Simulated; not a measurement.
# YSe: short molecular dynamics

Aim: for YSe, run short molecular dynamics at set temperatures.

Program: an electronic-structure code. Level of theory: DFT PBE, scalar-relativistic, plane waves, PAW. These are calculated values, not measurements.

### Step 1. The structure to begin with

Symmetry: Fm-3m, No. 225, cubic system. Conventional cell: a = 5.750 Å, b = 5.750 Å, c = 5.750 Å, α = 90.00°, β = 90.00°, γ = 90.00°. Around Y (site symmetry m-3m) lie 6 Se at 2.88 Å. Se (site symmetry m-3m) is surrounded by 6 Y at 2.88 Å.

Structure file:

```cif
data_structure
_symmetry_space_group_name_H-M 'P 1'
_symmetry_Int_Tables_number 1
_cell_length_a 8.1317
_cell_length_b 8.1317
_cell_length_c 8.1317
_cell_angle_alpha 60.000
_cell_angle_beta 60.000
_cell_angle_gamma 60.000
_cell_volume 380.22
loop_
_atom_site_label
_atom_site_type_symbol
_atom_site_fract_x
_atom_site_fract_y
_atom_site_fract_z
_atom_site_occupancy
Y1 Y 0.00000 0.00000 0.00000 1
Y2 Y 0.50000 0.00000 0.00000 1
Y3 Y 0.00000 0.50000 0.00000 1
Y4 Y 0.00000 0.00000 0.50000 1
Y5 Y 0.50000 0.50000 0.00000 1
Y6 Y 0.50000 0.00000 0.50000 1
Y7 Y 0.00000 0.50000 0.50000 1
Y8 Y 0.50000 0.50000 0.50000 1
Se1 Se 0.75000 0.75000 0.75000 1
Se2 Se 0.25000 0.75000 0.75000 1
Se3 Se 0.75000 0.25000 0.75000 1
Se4 Se 0.75000 0.75000 0.25000 1
Se5 Se 0.25000 0.25000 0.75000 1
Se6 Se 0.25000 0.75000 0.25000 1
Se7 Se 0.75000 0.25000 0.25000 1
Se8 Se 0.25000 0.25000 0.25000 1
```

The cell is taken as given, not relaxed at this level.

### Step 2. Reference: the perfect supercell

input.yaml reads:

```yaml
crystal:
  lattice:
    - [-5.75, 5.75, 0.0]
    - [-5.75, 0.0, 5.75]
    - [0.0, 5.75, 5.75]
  atoms:
    - { symbol: "Y", position: [0.0, 0.0, 0.0] }
    - { symbol: "Y", position: [0.5, 0.0, 0.0] }
    - { symbol: "Y", position: [0.0, 0.5, 0.0] }
    - { symbol: "Y", position: [0.0, 0.0, 0.5] }
    - { symbol: "Y", position: [0.5, 0.5, 0.0] }
    - { symbol: "Y", position: [0.5, 0.0, 0.5] }
    - { symbol: "Y", position: [0.0, 0.5, 0.5] }
    - { symbol: "Y", position: [0.5, 0.5, 0.5] }
    - { symbol: Se, position: [0.75, 0.75, 0.75] }
    - { symbol: Se, position: [0.25, 0.75, 0.75] }
    - { symbol: Se, position: [0.75, 0.25, 0.75] }
    - { symbol: Se, position: [0.75, 0.75, 0.25] }
    - { symbol: Se, position: [0.25, 0.25, 0.75] }
    - { symbol: Se, position: [0.25, 0.75, 0.25] }
    - { symbol: Se, position: [0.75, 0.25, 0.25] }
    - { symbol: Se, position: [0.25, 0.25, 0.25] }
  symmetry: { detect: false }
basis:
  ecutwfc: 420
kpoints:
  mp_grid: { grid: [2, 2, 2], shift: [0.5, 0.5, 0.5] }
hamiltonian:
  xc: pbe
scf:
  occupations: { method: gaussian, width: 0.1 }
output:
  forces: true
  stress: true
  eigenvalues: true
```

Launch:

```console
$ dft run input.yaml --threads 4 --pin off --max-ram 5120MiB --backend cpu --events-out ev --progress --plain --runs-dir out
```

Log, cut to the lines that bear on the results:

```text
Warning: RAYON_NUM_THREADS=4 ignored (pool sized by the plan → 4); use --threads N
[...]
Pseudopotentials: kind: paw
Pseudopotential: Y, paw, valence charge 11, recommended cutoff 420 eV (normal), Y.paw
Pseudopotential: Se, paw, valence charge 16, recommended cutoff 420 eV (normal), Se.paw
Functional definition: PBE
[...]
Crystal: 16 atoms, lattice volume = 380.219 Å³
Basis set: ecut = 420 eV, 7391 PW (Γ), exchange–correlation on 120×120×120 points (8 copies of the dense FFT grid, shifted against one another)
Bands: 130, of which v1, the nominal top of the filled ones, is band 108 counted from 1 (107 counted from 0)
Symmetry: 1 space group operations
k-points: 4 of 8 (time reversal used)
[...]
SCF iter   1: F=—  HF=-74570.129956 eV  |F-HF|=—  |Δ(HF+E_count)|=         —  Δρ=1.09e-3  dr2=6.28e-3  ethr=1.77e-3  ⟨swp⟩=5.8  Hψ=1896  notcnv=0
[...]
SCF iter   6: F=-74570.127225 eV  HF=-74570.127225 eV  |F-HF|=3.39e-8  |Δ(HF+E_count)|=   5.80e-7  Δρ=3.65e-6  dr2=3.37e-8  ethr=4.63e-11  ⟨swp⟩=6.0  Hψ=2152  notcnv=0
[...]
SCF converged after 6 iterations
Free energy (F): -74570.127225 eV
[...]
E sigma→0 (E₀):  -74570.094106 eV
Entropy (-TS):   -0.066238 eV (-4.140 meV/atom)
Fermi energy:    12.763577 eV
[...]
--- Forces (eV/Å), atoms counted from 1 ---
  atom   1  Y     -0.00000044    -0.00000058     0.00000024
  atom   2  Y     -0.00000078     0.00000071    -0.00000134
  atom   3  Y     -0.00000069    -0.00000039     0.00000046
  atom   4  Y      0.00000045     0.00000018     0.00000056
  atom   5  Y     -0.00000025     0.00000002    -0.00000079
  atom   6  Y      0.00000107     0.00000017    -0.00000066
  atom   7  Y      0.00000075    -0.00000082     0.00000101
  atom   8  Y      0.00000037     0.00000009    -0.00000045
[...]
--- Stress (GPa, compression-positive) ---
        1.067266       0.379592       0.379592
        0.379592       1.067259      -0.379592
        0.379592      -0.379592       1.067277
  P = ⅓ Tr σ = 1.0673 GPa (10.673 kbar)
--- Band table (eV) ---
[...]
```

Wall time 5.9 s (4 threads of Intel Xeon Platinum 8488C (Sapphire Rapids), shared host); peak memory 1.2 GiB.

### Step 3. The perfect supercell under the smearing of the next run

Edit input.yaml of step 2 so:

```diff
@@ -22,3 +22,2 @@
     - { symbol: Se, position: [0.25, 0.25, 0.25] }
-  symmetry: { detect: false }
 basis:
@@ -30,3 +29,3 @@
 scf:
-  occupations: { method: gaussian, width: 0.1 }
+  occupations: { method: fermi_dirac, width: 0.0689 }
 output:
```

Launch:

```console
$ dft run input.yaml --threads 4 --pin off --max-ram 5120MiB --backend cpu --events-out ev --progress --plain --runs-dir out
```

Log, cut to the lines that bear on the results:

```text
[...]
SCF converged after 7 iterations
Free energy (F): -74570.205390 eV
[...]
E sigma→0 (E₀):  -74570.093017 eV
Entropy (-TS):   -0.224745 eV (-14.047 meV/atom)
Fermi energy:    12.769910 eV
[...]
--- Forces (eV/Å), atoms counted from 1 ---
  atom   1  Y     -0.00000000     0.00000000     0.00000000
  atom   2  Y     -0.00000000     0.00000000     0.00000000
  atom   3  Y     -0.00000000    -0.00000000     0.00000000
  atom   4  Y     -0.00000000    -0.00000000     0.00000000
  atom   5  Y     -0.00000000    -0.00000000     0.00000000
  atom   6  Y     -0.00000000    -0.00000000     0.00000000
  atom   7  Y     -0.00000000    -0.00000000     0.00000000
  atom   8  Y     -0.00000000    -0.00000000     0.00000000
[...]
--- Stress (GPa, compression-positive) ---
        1.084649       0.371395       0.371395
        0.371395       1.084649      -0.371395
        0.371395      -0.371395       1.084649
  P = ⅓ Tr σ = 1.0846 GPa (10.846 kbar)
--- Band table (eV) ---
[...]
```

Run time: 2.2 s. Hardware: 4 threads of Intel Xeon Platinum 8488C (Sapphire Rapids), shared host; peak memory 0.88 GiB.

### Step 4. Dynamics at 800 K

17 steps of 3 fs with a Langevin thermostat, velocities drawn for 800 K, at 1.02 times the reference volume.

Edit input.yaml of step 3 so:

```diff
@@ -2,5 +2,5 @@
   lattice:
-    - [-5.75, 5.75, 0.0]
-    - [-5.75, 0.0, 5.75]
-    - [0.0, 5.75, 5.75]
+    - [-5.78808058, 5.78808058, 0.0]
+    - [-5.78808058, 0.0, 5.78808058]
+    - [0.0, 5.78808058, 5.78808058]
   atoms:
@@ -30,2 +30,4 @@
   occupations: { method: fermi_dirac, width: 0.0689 }
+  lower_state_search: "off"
+  convergence: { dr2_threshold: 1.0e-07 }
 output:
@@ -33,2 +35,9 @@
   stress: true
-  eigenvalues: true
+md:
+  timestep: 3.0
+  n_steps: 17
+  ensemble: nvt_langevin
+  temperature: 800.0
+  initial_velocities: maxwell_boltzmann
+  seed: 35652
+  friction: 0.005
```

Launch:

```console
$ dft run input.yaml --threads 4 --pin off --max-ram 5120MiB --backend cpu --events-out ev --progress --plain --runs-dir out
```

Log, cut to the lines that bear on the results:

```text
Warning: md: disabling space-group detection — thermal motion breaks the input geometry's symmetry, so no spatial operation reduces the k-mesh or symmetrises the density; time reversal is kept, so that k and −k are solved as one point where they differ and the mesh holds both, and exact [...]
Warning: output.stress: scf.convergence.dr2_threshold = 1e-7 eV (the SCF's general default) is looser than the 1.6e-9 eV advised for a printed stress (1e-10 eV for each atom of the cell: 16). What an SCF threshold leaves in a stress goes as its square root, and in the free energy as the [...]
Warning: RAYON_NUM_THREADS=4 ignored (pool sized by the plan → 4); use --threads N
[...]
Pseudopotentials: kind: paw
Pseudopotential: Y, paw, valence charge 11, recommended cutoff 420 eV (normal), Y.paw
Pseudopotential: Se, paw, valence charge 16, recommended cutoff 420 eV (normal), Se.paw
Functional definition: PBE
[...]
Crystal: 16 atoms, lattice volume = 387.823 Å³
Basis set: ecut = 420 eV, 7631 PW (Γ), exchange–correlation on 120×120×120 points (8 copies of the dense FFT grid, shifted against one another)
Bands: 130, of which v1, the nominal top of the filled ones, is band 108 counted from 1 (107 counted from 0)
Symmetry: 1 space group operations
k-points: 4 of 8 (time reversal used)
[...]
SCF iter   1: F=—  HF=-74570.221800 eV  |F-HF|=—  |Δ(HF+E_count)|=         —  Δρ=1.04e-3  dr2=6.17e-3  ethr=1.77e-3  ⟨swp⟩=6.0  Hψ=1903  notcnv=0
[...]
md step     0: t =     0.00 fs  T =   750.0 K  F+E_penalty+E_count = -74570.21921040 eV  E_kin = 1.551120 eV  P_inst = -0.0478 GPa  (7 SCF iters)
[...]
md step     4: t =    12.00 fs  T =   797.3 K  F+E_penalty+E_count = -74570.07309268 eV  E_kin = 1.648894 eV  P_inst = 0.1868 GPa  (7 SCF iters)
[...]
md step     8: t =    24.00 fs  T =   638.1 K  F+E_penalty+E_count = -74569.67419918 eV  E_kin = 1.319652 eV  P_inst = 0.6854 GPa  (6 SCF iters)
[...]
md step    12: t =    36.00 fs  T =   531.6 K  F+E_penalty+E_count = -74569.27067534 eV  E_kin = 1.099416 eV  P_inst = 1.2759 GPa  (5 SCF iters)
[...]
md step    14: t =    42.00 fs  T =   548.1 K  F+E_penalty+E_count = -74569.10344735 eV  E_kin = 1.133590 eV  P_inst = 1.5751 GPa  (6 SCF iters)
md step    15: t =    45.00 fs  T =   439.6 K  F+E_penalty+E_count = -74569.04185638 eV  E_kin = 0.909150 eV  P_inst = 1.6353 GPa  (5 SCF iters)
```

### Step 5. The log goes on: dynamics (nvt_langevin) at 800 K, volume x 1.02

Output, continued, cut to the lines that bear on the results:

```text
md step    16: t =    48.00 fs  T =   444.1 K  F+E_penalty+E_count = -74568.99661718 eV  E_kin = 0.918458 eV  P_inst = 1.7379 GPa  (6 SCF iters)
[...]
md step    17: t =    51.00 fs  T =   475.7 K  F+E_penalty+E_count = -74568.95943902 eV  E_kin = 0.983879 eV  P_inst = 1.8459 GPa  (7 SCF iters)
NSCF: frozen V_eff on 4 k-points
[...]
SCF converged after 7 iterations
Free energy (F): -74568.959439 eV
[...]
E sigma→0 (E₀):  -74568.883672 eV
Entropy (-TS):   -0.151533 eV (-9.471 meV/atom)
Fermi energy:    12.403368 eV
[...]
--- Forces (eV/Å), atoms counted from 1 ---
  atom   1  Y     -0.77839921     0.24453703    -0.01050488
  atom   2  Y     -0.41010019     0.08146630    -0.00158967
  atom   3  Y      0.70621604     0.35449499     0.54679587
  atom   4  Y      0.24644190    -1.42416291     0.01079093
  atom   5  Y     -0.07439063     0.31800748     0.58675474
  atom   6  Y      0.22002404    -0.36081331     0.90739008
  atom   7  Y      0.09148650     0.21176935     0.03042997
  atom   8  Y     -0.26077028     0.05422017     1.50411787
[...]
--- Stress (GPa, compression-positive) ---
        2.028854       0.329406       0.274749
        0.329406       0.513072      -0.143605
        0.274749      -0.143605       2.182849
  P = ⅓ Tr σ = 1.5749 GPa (15.749 kbar)
--- Band table (eV) ---
[...]
--- MD trajectory: 17 steps, t = 0.0 → 51.0 fs ---
  final state: T = 475.7 K   F+E_penalty+E_count = -74568.95943902 eV   E_kin = 0.983879 eV
```

Run time: 1.8 min. Hardware: 4 threads of Intel Xeon Platinum 8488C (Sapphire Rapids), shared host; peak memory 1.4 GiB.

### Step 6. Along the run

Step by step (energy changes from step 0; pressure with its kinetic part):

```tsv
time (fs)	T (K)	potential (meV/atom)	pressure (GPa)
0.0	750	0.0	0.0
3.0	758	0.6	0.0
6.0	701	2.3	0.0
9.0	744	5.1	0.1
12.0	797	9.1	0.2
15.0	861	14.4	0.3
18.0	775	20.6	0.4
21.0	688	27.3	0.5
24.0	638	34.1	0.7
27.0	598	40.7	0.8
30.0	600	47.1	1.0
33.0	571	53.4	1.1
36.0	532	59.3	1.3
39.0	550	64.7	1.4
42.0	548	69.7	1.6
45.0	440	73.6	1.6
48.0	444	76.4	1.7
51.0	476	78.7	1.8
```

Frames as positions (Å) and forces (eV/Å):

```xyz
16
Lattice="-5.788 5.788 0.000 -5.788 0.000 5.788 0.000 5.788 5.788" Properties=species:S:1:pos:R:3:forces:R:3 pbc="T T T" time_fs=33.0 T_K=571
Y     0.041    0.003    0.015   -0.713    0.178    0.083
Y    -2.771    2.829    0.030   -0.162    0.215    0.332
Y    -3.002    0.029    2.890    0.485    0.160    0.650
Y    -0.161    3.027    2.885    0.015   -1.031    0.112
Y    -5.766    2.831    2.824    0.074    0.115    0.677
Y    -2.949    5.757    2.914    0.260   -0.399    0.851
Y    -2.885    2.878    5.668   -0.009    0.331   -0.014
Y    -5.709    5.780    5.573   -0.291    0.114    1.064
Se   -8.604    8.772    8.767   -0.573   -0.564   -0.634
Se   -5.826    5.746    8.755   -0.155    0.576   -0.738
Se   -5.584    8.738    5.817   -0.940   -0.450   -0.625
Se   -8.813    5.748    5.928    1.264    0.212   -0.834
Se   -2.829    5.834    5.943   -0.196   -0.698   -1.095
Se   -5.815    2.886    5.786    0.745    0.125   -0.138
Se   -5.783    5.745    2.847   -0.447    0.368   -0.183
Se   -3.023    2.797    2.805    0.644    0.749    0.494
16
Lattice="-5.788 5.788 0.000 -5.788 0.000 5.788 0.000 5.788 5.788" Properties=species:S:1:pos:R:3:forces:R:3 pbc="T T T" time_fs=51.0 T_K=476
Y     0.053   -0.004    0.011   -0.778    0.245   -0.011
Y    -2.725    2.790    0.064   -0.410    0.081   -0.002
Y    -3.050    0.032    2.946    0.706    0.354    0.547
Y    -0.248    3.069    2.911    0.246   -1.424    0.011
Y    -5.738    2.796    2.830   -0.074    0.318    0.587
Y    -2.952    5.706    2.968    0.220   -0.361    0.907
Y    -2.900    2.882    5.601    0.091    0.212    0.030
Y    -5.661    5.803    5.468   -0.261    0.054    1.504
Se   -8.619    8.797    8.802   -0.422   -0.749   -0.711
Se   -5.833    5.732    8.766   -0.263    0.864   -0.844
Se   -5.535    8.756    5.792   -1.076   -0.624   -0.473
Se   -8.825    5.718    6.004    1.481    0.406   -1.075
Se   -2.786    5.781    5.994   -0.439   -0.494   -1.087
Se   -5.812    2.890    5.788    0.946    0.199   -0.085
Se   -5.794    5.751    2.804   -0.447    0.280   -0.221
Se   -3.024    2.799    2.751    0.478    0.638    0.922
```

Pair distribution functions g(r) over the second half, up to half the cell's height:

```tsv
r (Å)	Se-Y
2.55	0.0
2.65	0.8
2.75	6.0
2.85	9.0
2.95	7.0
3.05	2.6
3.15	1.8
3.25	0.5
```

### Step 7. What came out

| quantity | value |
| --- | --- |
| mean temperature, second half (800 K run) | 529 K, spread 58 K |
| mean pressure, second half (800 K run) | 1.4 GPa |
| mean potential energy above the perfect cell (800 K run) | 62 meV/atom |
| mean square move, first to last frame (800 K run) | Se 0.04, Y 0.04 Å² |

What this shows: Over the second half of the 800 K run the temperature averages 529 K, with a standard deviation of 58 K. Among the stored frames no atom gets farther than 0.3 Å from its first place (drift of the whole removed), against a shortest distance of 2.89 Å, so within this short run the atoms stay near their sites. Runs this short are not equilibrated, so the means are rough.
